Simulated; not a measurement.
# TaCuN2 (R-3m): one cell under locks on the spin (series 3), part 2 of 4

What does it cost to force the spins of TaCuN2 (R-3m) into other sizes and orders? Cell and atoms stay fixed.

DFT PBEsol+U (U_eff = 8 eV on Cu d, Ta d), plane waves, PAW, no spin–orbit coupling unless a run says so. The steps go on from the part before.

### 3 Ferrimagnetic site moments held at first, then free

input.yaml reads:

```yaml
crystal:
  lattice:
    - [1.56800068, 0.90528562, 5.81266905]
    - [-1.56800068, 0.90528562, 5.81266905]
    - [0.0, -1.81057123, 5.81266905]
  atoms:
    - { symbol: Ta, position: [0.5, 0.5, 0.5], spin: 1.0 }
    - { symbol: Cu, position: [0.0, 0.0, 0.0], spin: -0.4 }
    - { symbol: "N", position: [0.119, 0.119, 0.119] }
    - { symbol: "N", position: [0.881, 0.881, 0.881] }
basis:
  ecutwfc: 420
  ecutrho_ratio: 4
kpoints:
  mp_grid: { grid: [7, 7, 7] }
hamiltonian:
  xc: pbesol
  hubbard:
    sites: [{ site: 0, l: d, u_eff: 8.0 }, { site: 1, l: d, u_eff: 8.0 }]
scf:
  occupations: { method: gaussian, width: 0.05 }
  lower_state_search: "off"
  max_iter: 150
output:
  forces: true
  stress: true
  eigenvalues: true
  populations: true
  hubbard: { sites: [{ site: 0, l: d }, { site: 1, l: d }] }
magnetization:
  spin_polarized: true
  spin_locking: { lock_spins: true, n_iters: 12 }
```

The lock is temporary (n_iters 12) and is released on the way.

Started as:

```sh
$ dft run input.yaml --threads 2 --pin off --max-ram 3072MiB --backend cpu --events-out ev --progress --plain --runs-dir out
```

Output:

```text
Warning: output.stress: scf.convergence.dr2_threshold = 1e-7 eV (the SCF's general default) is looser than the 4e-10 eV advised for a printed stress (1e-10 eV for each atom of the cell: 4). What an SCF threshold leaves in a stress goes as its square root, and in the free energy as the threshold itself, and one threshold admits the most on a small cell: of the crystals measured, under no hybrid functional and no lock of the moments, on runs that ended without the residual-converged pass, on stresses that held no estimate of that error, the worst erred by over 100 MPa in a component at 1e-7 eV an atom and by under 5 at 1e-10. Set scf.convergence.dr2_threshold to 4e-10 eV or tighter. The threshold is an SCF's pass mark: one that does not reach it within its budget of iterations ends unconverged, or closes short of it on a stop that the run arms, and scf.convergence.dr2_threshold's page says what that costs each kind of run
Warning: RAYON_NUM_THREADS=2 ignored (pool sized by the plan → 2); use --threads N
basis.fft_grid_basis auto: the FFT boxes are laid along the combinations [[1, 0, -1], [0, 1, -1], [0, 0, 1]] of the cell's own vectors, 3.136, 3.136 and 6.088 Å long. The dense box has 24×24×45 points. Along the cell's own vectors, as sized, it would have 45×45×45, 3.52 times as many. Of the 12 symmetry operations that the crystal satisfies within crystal.symmetry.tolerance (time reversal apart; of a slab, those that keep its plane) the dense box along the cell's own vectors carries 12, and the one as laid loses 8 of those. basis.fft_grid_basis: typed keeps the cell's own vectors: state it where this run's energies or levels are differenced outside the engine with another run's, or held beside a run that keeps those vectors.
Ta: projections on atomic orbitals take those of the free atom [Kr 4d10 4f14] 5s2 5p6 5d3 6s2, of charge +0.00 (hamiltonian.pseudopotentials.projection_atoms); the dataset's partial waves leave at most 6.0e-5 of an orbital's norm unspanned inside its sphere
Cu: projections on atomic orbitals take those of the free atom [Ne] 3s2 3p6 3d10 4s1, of charge +0.00 (hamiltonian.pseudopotentials.projection_atoms); the dataset's partial waves leave at most 2.0e-6 of an orbital's norm unspanned inside its sphere
N: projections on atomic orbitals take those of the free atom [He] 2s2 2p3, of charge +0.00 (hamiltonian.pseudopotentials.projection_atoms); the dataset's partial waves leave at most 9.3e-9 of an orbital's norm unspanned inside its sphere
Engine: dft, aarch64-unknown-linux-gnu
Pseudopotentials: kind: paw
Pseudopotential: Ta, paw, valence charge 13, recommended cutoff 420 eV (normal), Ta.paw
Pseudopotential: Cu, paw, valence charge 19, recommended cutoff 420 eV (normal), Cu.paw
Pseudopotential: N, paw, valence charge 5, recommended cutoff 420 eV (normal), N.paw
Functional definition: PBEsol
  exchange = pbesol_x
  correlation = pbesol_c
Crystal: 4 atoms, lattice volume = 49.506 Å³
Basis set: ecut = 420 eV, 973 PW (Γ), FFT grids on a1−a3, a2−a3, a3, exchange–correlation on 48×48×90 points (8 copies of the dense FFT grid, shifted against one another)
Bands: 27, of which v1, the nominal top of the filled ones, is band 21 counted from 1 (20 counted from 0)
Symmetry: 12 space group operations
Space group: R-3m (ITA 166), of the structure as read, at distance tolerance 3.7e-5 Å
Magnetic group: BNS 166.97 (UNI 1327), of the structure as read, at distance tolerance 3.7e-5 Å
k-points: 44 of 343
Non-local potential: Ta, projectors of the file, l = 0: 3, l = 1: 2, l = 2: 2, l = 3: 1
Non-local potential: Cu, projectors of the file, l = 0: 3, l = 1: 2, l = 2: 3, l = 3: 1
Non-local potential: N, projectors of the file, l = 0: 2, l = 1: 2, l = 2: 1
PAW form: soft (Blöchl's): semilocal exchange-correlation on the pseudo side does not see the compensation charge
PAW frozen core: Ta, regenerated for the run's functional, and the local potential with it (the file was generated under x = pbe(κ = 0.804, μ = 0.2195149727645171), c = pbe(β = 0.06672455060314922))
PAW frozen core: Cu, regenerated for the run's functional, and the local potential with it (the file was generated under x = pbe(κ = 0.804, μ = 0.2195149727645171), c = pbe(β = 0.06672455060314922))
PAW frozen core: N, regenerated for the run's functional, and the local potential with it (the file was generated under x = pbe(κ = 0.804, μ = 0.2195149727645171), c = pbe(β = 0.06672455060314922))
PAW one-centre angular grid: Ta, 590 points (default); XC on 64 Gauss nodes
PAW one-centre angular grid: Cu, 590 points (default); XC on 64 Gauss nodes
PAW one-centre angular grid: N, 110 points (default); XC on 64 Gauss nodes
Initial density: superposition of atomic densities (chi_scale 0.1, normalization cell, long waves kept (reshape's long-wave potential 0.09 eV rms))
Starting moments: Σ|m| = 1.4 μB on 2 of 4 sites
Initial wavefunctions: pseudopotential atomic-orbital guess
Functional: x = pbesol(κ = 0.804, μ = 0.12345679012345678), c = pbesol(β = 0.046)
SCF iter   1: F=—  HF=-17145.468260 eV  |F-HF|=—  |Δ(HF+E_count)|=         —  Δρ=8.19e-2 (↑6.51e-2 ↓8.19e-2)  dr2=9.48e0  dr2_m=5.01e-1  M=0.000 μB ∫|m|=0.588 μB  β_m=0.30  ethr=3.10e-3  ⟨swp⟩=6.0  Hψ=9250  notcnv=0
preconditioner: auto → none  [insulator: Δε(μ)=2.404 eV  Ē_g=11.214 eV  σ=0.050 eV  W_gap=1.00  n_scr=16 (ndim 8)  ℏωp=26.9 eV  f_vac=0.000  D(μ)=0.00/eV (n_scr^D=0)  ε∞_Penn≈6.8]
SCF iter   2: F=—  HF=-17143.393070 eV  |F-HF|=—  |Δ(HF+E_count)|=    2.08e0  Δρ=3.52e-2 (↑3.52e-2 ↓3.05e-2)  dr2=5.88e-1  dr2_m=2.35e-1  M=0.000 μB ∫|m|=0.690 μB  β_m=0.32  ethr=3.10e-3  ⟨swp⟩=3.0  Hψ=5001  notcnv=0  defer=135
SCF iter   3: F=—  HF=-17143.530148 eV  |F-HF|=—  |Δ(HF+E_count)|=   1.37e-1  Δρ=2.59e-2 (↑1.75e-2 ↓2.59e-2)  dr2=2.41e-1  dr2_m=9.09e-2  M=0.000 μB ∫|m|=0.742 μB  β_m=0.46  ethr=1.40e-3  ⟨swp⟩=2.0  Hψ=4141  notcnv=0  defer=143
SCF iter   4: F=—  HF=-17143.817857 eV  |F-HF|=—  |Δ(HF+E_count)|=   2.88e-1  Δρ=1.39e-2 (↑1.39e-2 ↓8.19e-3)  dr2=1.43e-1  dr2_m=1.48e-2  M=0.000 μB ∫|m|=0.733 μB  β_m=0.44  ethr=5.74e-4  ⟨swp⟩=2.1  Hψ=4210  notcnv=0  defer=142
SCF iter   5: F=—  HF=-17143.952741 eV  |F-HF|=—  |Δ(HF+E_count)|=   1.35e-1  Δρ=2.72e-3 (↑2.72e-3 ↓1.36e-3)  dr2=3.46e-3  dr2_m=6.12e-4  M=0.000 μB ∫|m|=0.764 μB  β_m=0.51  ethr=3.40e-4  ⟨swp⟩=2.0  Hψ=3970  notcnv=0  defer=140
SCF iter   6: F=—  HF=-17143.959289 eV  |F-HF|=—  |Δ(HF+E_count)|=   6.55e-3  Δρ=1.13e-3 (↑1.00e-3 ↓1.13e-3)  dr2=1.04e-3  dr2_m=2.21e-4  M=0.000 μB ∫|m|=0.760 μB  β_m=0.57  ethr=8.25e-6  ⟨swp⟩=2.0  Hψ=3803  notcnv=0  defer=139
SCF iter   7: F=—  HF=-17143.959759 eV  |F-HF|=—  |Δ(HF+E_count)|=   4.69e-4  Δρ=4.11e-4 (↑4.11e-4 ↓1.66e-4)  dr2=3.72e-5  dr2_m=3.07e-5  M=0.000 μB ∫|m|=0.753 μB  β_m=0.68  ethr=2.46e-6  ⟨swp⟩=2.0  Hψ=3407  notcnv=0  defer=139
SCF iter   8: F=—  HF=-17143.960576 eV  |F-HF|=—  |Δ(HF+E_count)|=   8.18e-4  Δρ=1.40e-4 (↑1.40e-4 ↓1.14e-4)  dr2=1.05e-5  dr2_m=5.94e-6  M=0.000 μB ∫|m|=0.748 μB  β_m=0.84  ethr=8.86e-8  ⟨swp⟩=2.9  Hψ=4152  notcnv=0  defer=139
SCF iter   9: F=—  HF=-17143.961513 eV  |F-HF|=—  |Δ(HF+E_count)|=   9.37e-4  Δρ=3.67e-5 (↑3.67e-5 ↓3.23e-5)  dr2=7.81e-7  dr2_m=3.84e-7  M=0.000 μB ∫|m|=0.746 μB  β_m=0.92  ethr=2.49e-8  ⟨swp⟩=2.0  Hψ=3480  notcnv=0  defer=139
SCF iter  10: F=—  HF=-17143.961906 eV  |F-HF|=—  |Δ(HF+E_count)|=   3.93e-4  Δρ=1.24e-5 (↑7.11e-6 ↓1.24e-5)  dr2=1.66e-7  dr2_m=1.74e-8  M=0.000 μB ∫|m|=0.745 μB  β_m=0.90  ethr=1.86e-9  ⟨swp⟩=2.3  Hψ=4074  notcnv=0  defer=139
[... 7 lines left out ...]
magnetisation lock released at iteration 16: constraint 0 (per_site) let go, since its release ramp ended; its penalty field is off from this iteration on; site 0, the furthest off its target of the 2 held (judged on the first density named): moment +0.102 μB on the last held iteration's output density (held at 0.33 of λ) and +0.193 μB on this iteration's input density, against a target of +1.000 μB
[... 6 lines left out ...]
SCF iter  23: F=—  HF=-17144.144483 eV  |F-HF|=—  |Δ(HF+E_count)|=   7.32e-3  Δρ=2.12e-3 (↑2.12e-3 ↓1.84e-3)  dr2=7.75e-4  dr2_m=1.58e-3  M=0.000 μB ∫|m|=0.091 μB  β_m=0.15  ethr=9.61e-7  ⟨swp⟩=3.0  Hψ=4642  notcnv=0  defer=131
SCF iter  24: F=—  HF=-17144.147680 eV  |F-HF|=—  |Δ(HF+E_count)|=   3.20e-3  Δρ=3.52e-4 (↑1.92e-4 ↓3.52e-4)  dr2=7.99e-5  dr2_m=2.03e-5  M=0.000 μB ∫|m|=0.008 μB  β_m=0.25  ethr=9.61e-7  ⟨swp⟩=3.0  Hψ=5040  notcnv=0  defer=131
SCF iter  25: F=—  HF=-17144.147695 eV  |F-HF|=—  |Δ(HF+E_count)|=   1.51e-5  Δρ=1.67e-4 (↑1.56e-4 ↓1.67e-4)  dr2=1.36e-5  dr2_m=7.30e-6  M=0.000 μB ∫|m|=0.004 μB  β_m=0.36  ethr=1.90e-7  ⟨swp⟩=2.0  Hψ=3098  notcnv=0  defer=131
SCF iter  26: F=—  HF=-17144.147704 eV  |F-HF|=—  |Δ(HF+E_count)|=   9.27e-6  Δρ=8.62e-5 (↑7.96e-5 ↓8.62e-5)  dr2=1.29e-6  dr2_m=2.55e-6  M=0.000 μB ∫|m|=0.002 μB  β_m=0.53  ethr=3.23e-8  ⟨swp⟩=2.0  Hψ=3980  notcnv=0  defer=131
SCF iter  27: F=—  HF=-17144.147712 eV  |F-HF|=—  |Δ(HF+E_count)|=   8.43e-6  Δρ=2.52e-5 (↑2.25e-5 ↓2.52e-5)  dr2=8.17e-8  dr2_m=2.43e-7  M=0.000 μB ∫|m|=0.001 μB  β_m=0.71  ethr=2.38e-10  ⟨swp⟩=9.4  Hψ=12766  notcnv=0
iter 28 did not close the SCF: its close was put off for a magnetic moment that had not settled (scf_convergence_deferred on its scf_iter line)
SCF iter  28: F=-17144.147713 eV  HF=-17144.147713 eV  |F-HF|=1.37e-8  |Δ(HF+E_count)|=   9.39e-7  Δρ=5.02e-6 (↑4.42e-6 ↓5.02e-6)  dr2=2.67e-8  dr2_m=4.81e-9  M=0.000 μB ∫|m|=0.000 μB  β_m=0.80  ethr=1.95e-10  ⟨swp⟩=6.0  Hψ=9968  notcnv=0
iter 29 did not close the SCF: its close was put off for a magnetic moment that had not settled (scf_convergence_deferred on its scf_iter line)
SCF iter  29: F=-17144.147713 eV  HF=-17144.147713 eV  |F-HF|=6.35e-9  |Δ(HF+E_count)|=   2.41e-8  Δρ=2.72e-6 (↑1.84e-6 ↓2.72e-6)  dr2=6.35e-9  dr2_m=5.02e-10  M=0.000 μB ∫|m|=0.000 μB  β_m=0.78  ethr=6.36e-11  ⟨swp⟩=1.8  Hψ=8040  notcnv=0
SCF iter  30: F=-17144.147713 eV  HF=-17144.147713 eV  |F-HF|=2.07e-10  |Δ(HF+E_count)|=  4.66e-10  Δρ=3.78e-7 (↑3.78e-7 ↓2.65e-7)  dr2=2.99e-10  dr2_m=2.52e-11  M=0.000 μB ∫|m|=0.000 μB  ethr=1.51e-11  ⟨swp⟩=1.4  Hψ=6329  notcnv=0
WARN: the starting moments were not kept: the SCF closed with an absolute magnetisation of 9.1e-6 μB, where they sum to 1.4 μB in size (2 sites). That is at most 0.1 of that sum. Measured as dr2_m measures the in/out step, that magnetisation stands 1.4e-11 eV from none, at or under the dr2_threshold of 1.0e-7 eV: it is no larger than a step whose dr2_m would equal this threshold. The system may hold no moment; this SCF shows only that its start led to no more than that. This run's magnetisation lock (magnetization.spin_locking) is set to have let go 3 iterations behind its n_iters, or sooner where its dr2_threshold is set and met; what is reported is the state after the release (see magnetization.spin_locking.decay_iters).
SCF 1 converged in 30 iterations: F = -17144.147713 eV  dr2 = 2.99e-10
SCF converged after 30 iterations
Magnetization: 0.0000 μB (21.0000 up, 21.0000 down)
Absolute magnetization: 0.0000 μB (∫|ρ↑−ρ↓|, with the PAW one-centre terms)
Spin contamination: 0.0000 ħ² per cell (⟨S²⟩ above its minimum at these occupations)
Per-site moments (μB) at R_I (Å): [(1.4906122412870404e-6, 0.8218052957907437), (-3.8750362505555844e-7, 0.8559881759756249), (-1.5461196386604597e-6, 0.8218052957907439), (-1.5461196385930325e-6, 0.8218052957907437)]
--- Magnetisation constraints (ε_frz = 1.0e-4 eV) ---
  site  kind      target   achieved (μB)  |Δ|max (μB)  g (eV/μB)  λ_eff  esc  ok  flags
  0     per_site  +1.0000  +0.0000        1.00e0       -0.00e0    0.000  0    —   released
  1     per_site  -0.4000  -0.0000        4.00e-1      +0.00e0    0.000  0    —   released
Free energy (F): -17144.147713 eV
Harris-Foulkes:  -17144.147713 eV  (|F-HF|=2.07e-10)
Internal energy: -17144.147713 eV  (E = F + TS)
E sigma→0 (E₀):  -17144.147713 eV
Fermi energy:    13.424556 eV
--- Per-component energies (eV) ---
  E_band       = -589.824593
  E_kinetic    = 937.333683
  E_local      = -6095.092154  (includes V_loc(G=0)·N_el)
  E_nonlocal   = 517.158874
  E_hartree    = 2592.589112
  E_xc         = -424.563125
  E_vxc        = -470.395313  (∫ρ·V_xc dr)
  E_hubbard    = 8.326088  (on-site DFT+U / exact-exchange correction)
  E_vhub       = -34.442735  (the Hubbard potential's part of the band-sum identity)
  E_paw        = -10158.815136  (= ΣΔE_a)
  E_vpaw       = -629.565063  (= ΣTr[D̂ρ^β])
  E_aug_tail   = 0.000501  (compensation charges beyond the density's cutoff)
  E_ewald      = -4521.561603
  E_core_change = 0.476046  (= ΣΔE_core)
  E_smearing   = -0.000000  (= −TS)
  E_closure    = -0.000000  (closes the sum)
  Σ components = -17144.147713   (vs F -17144.147713, Δ=0.00e0)
--- Forces (eV/Å), atoms counted from 1 ---
  atom   1  Ta     0.00000000     0.00000000     0.00000000
  atom   2  Cu    -0.00000000    -0.00000000     0.00000000
  atom   3  N     -0.00000000    -0.00000000    -6.11399454
  atom   4  N      0.00000000     0.00000000     6.11399454
  max |Σ_I F_I| component: 4.63e-18 eV/Å
--- Stress (GPa, compression-positive) ---
       34.398208       0.000000       0.000000
        0.000000      34.398208      -0.000000
        0.000000      -0.000000      10.284370
  P = ⅓ Tr σ = 26.3603 GPa (263.603 kbar)
--- Band table (eV; the first three rows and the last of 88) ---
  k-point 0 ↑: bands = ["-97.2893", "-56.4456", "-54.8832", "-54.8832", "-54.8158", "-23.1449", "-22.7693", "-22.7693", "-3.9069", "0.2769", "6.1273", "6.3386", "6.3386", "7.8885", "7.9900", "7.9900", "8.4668", "8.4668", "10.4544", "12.4329", "12.4329", "14.3028", "15.7039", "15.7039", "17.8364", "20.7164", "22.8255"]
  k-point 1 ↑: bands = ["-97.2894", "-56.4439", "-54.8844", "-54.8835", "-54.8156", "-23.1224", "-22.9097", "-22.7993", "-3.4430", "-0.1181", "6.3856", "6.4435", "6.6523", "7.8896", "8.0836", "8.1591", "8.4683", "8.4724", "10.7820", "11.4418", "11.8300", "14.5506", "16.0807", "16.5340", "18.0894", "20.1819", "22.9972"]
  k-point 2 ↑: bands = ["-97.2901", "-56.4297", "-54.8867", "-54.8842", "-54.8152", "-23.2212", "-23.0732", "-22.8670", "-2.3715", "-0.7684", "6.6484", "6.8320", "7.3492", "7.6893", "8.2193", "8.3017", "8.4678", "8.9992", "9.5228", "11.1193", "12.0620", "15.0386", "16.4804", "17.5939", "17.8317", "19.7015", "21.5249"]
  k-point 43 ↓: bands = ["-97.2912", "-56.4426", "-54.8845", "-54.8835", "-54.8155", "-23.1230", "-22.9093", "-22.7993", "-3.3371", "-0.3651", "6.3087", "6.7919", "7.6655", "7.8901", "8.0686", "8.0849", "8.1220", "8.1730", "9.6709", "11.4489", "12.0640", "14.7836", "16.5259", "16.8213", "17.9317", "20.5387", "21.2659"]
Occupation matrices written to <dir>
--- Löwdin populations: 4 sites ---
  site symbol       q [e]    m [muB]
     0     Ta     11.3626     0.0000
     1     Cu     18.5568    -0.0000
     2      N      5.9475    -0.0000
     3      N      5.9475    -0.0000
  spilling = 0.004418 (of n_electrons = 42.000000)
--- Occupation matrices: 2 shells (run DFT+U table (all-electron-ortho-atomic); ε = 5.03e-4) ---
  Ta0 d_5D: site group D3d (-3m)
  Ta0 d_5D up     Tr n = 1.4551  λ = 0.183 0.216 0.216 0.420 0.420  [z2 1.00 A1g(1.00) | 2× x2-y2 0.28 Eg(1.00) | 2× xz 0.28 Eg(1.00)]
  Ta0 d_5D dn     Tr n = 1.4551  λ = 0.183 0.216 0.216 0.420 0.420  [z2 1.00 A1g(1.00) | 2× x2-y2 0.28 Eg(1.00) | 2× xz 0.28 Eg(1.00)]
  Cu1 d_3D: site group D3d (-3m)
  Cu1 d_3D up     Tr n = 4.9317  λ = 0.945 0.996 0.996 0.997 0.997  [z2 1.00 A1g(1.00) | 2× x2-y2 0.37 Eg(1.00) | 2× xz 0.37 Eg(1.00)]
  Cu1 d_3D dn     Tr n = 4.9317  λ = 0.945 0.996 0.996 0.997 0.997  [z2 1.00 A1g(1.00) | 2× x2-y2 0.37 Eg(1.00) | 2× xz 0.37 Eg(1.00)]
  Tr n, λ and their labels are of the run-group-symmetrised matrices; stabiliser: 24 of 24 elements of G0×{1,Θ} (closed), max defect 5.1e-6 at τ = 1.1e-4
```

Run time: 12 s. Hardware: 2 threads of Arm Neoverse V2, shared host; peak memory 0.52 GiB.

Result: a gap on the mesh of 1.51 eV, pressure 26.4 GPa, no moment over 0.05 μB in any sphere, largest force component 6.11 eV/Å, 12 symmetry operations imposed.

The shells' filling, with natural orbitals sorted by occupation:

| shell | channel | electrons | over 0.8 | 0.2 to 0.8 | under 0.2 |
| --- | --- | --- | --- | --- | --- |
| Ta 5d (atom 1) | up | 1.46 | 0 | 4 | 1 |
| Ta 5d (atom 1) | down | 1.46 | 0 | 4 | 1 |
| Cu 3d (atom 2) | up | 4.93 | 5 | 0 | 0 |
| Cu 3d (atom 2) | down | 4.93 | 5 | 0 | 0 |

[end of part 2 of 4]
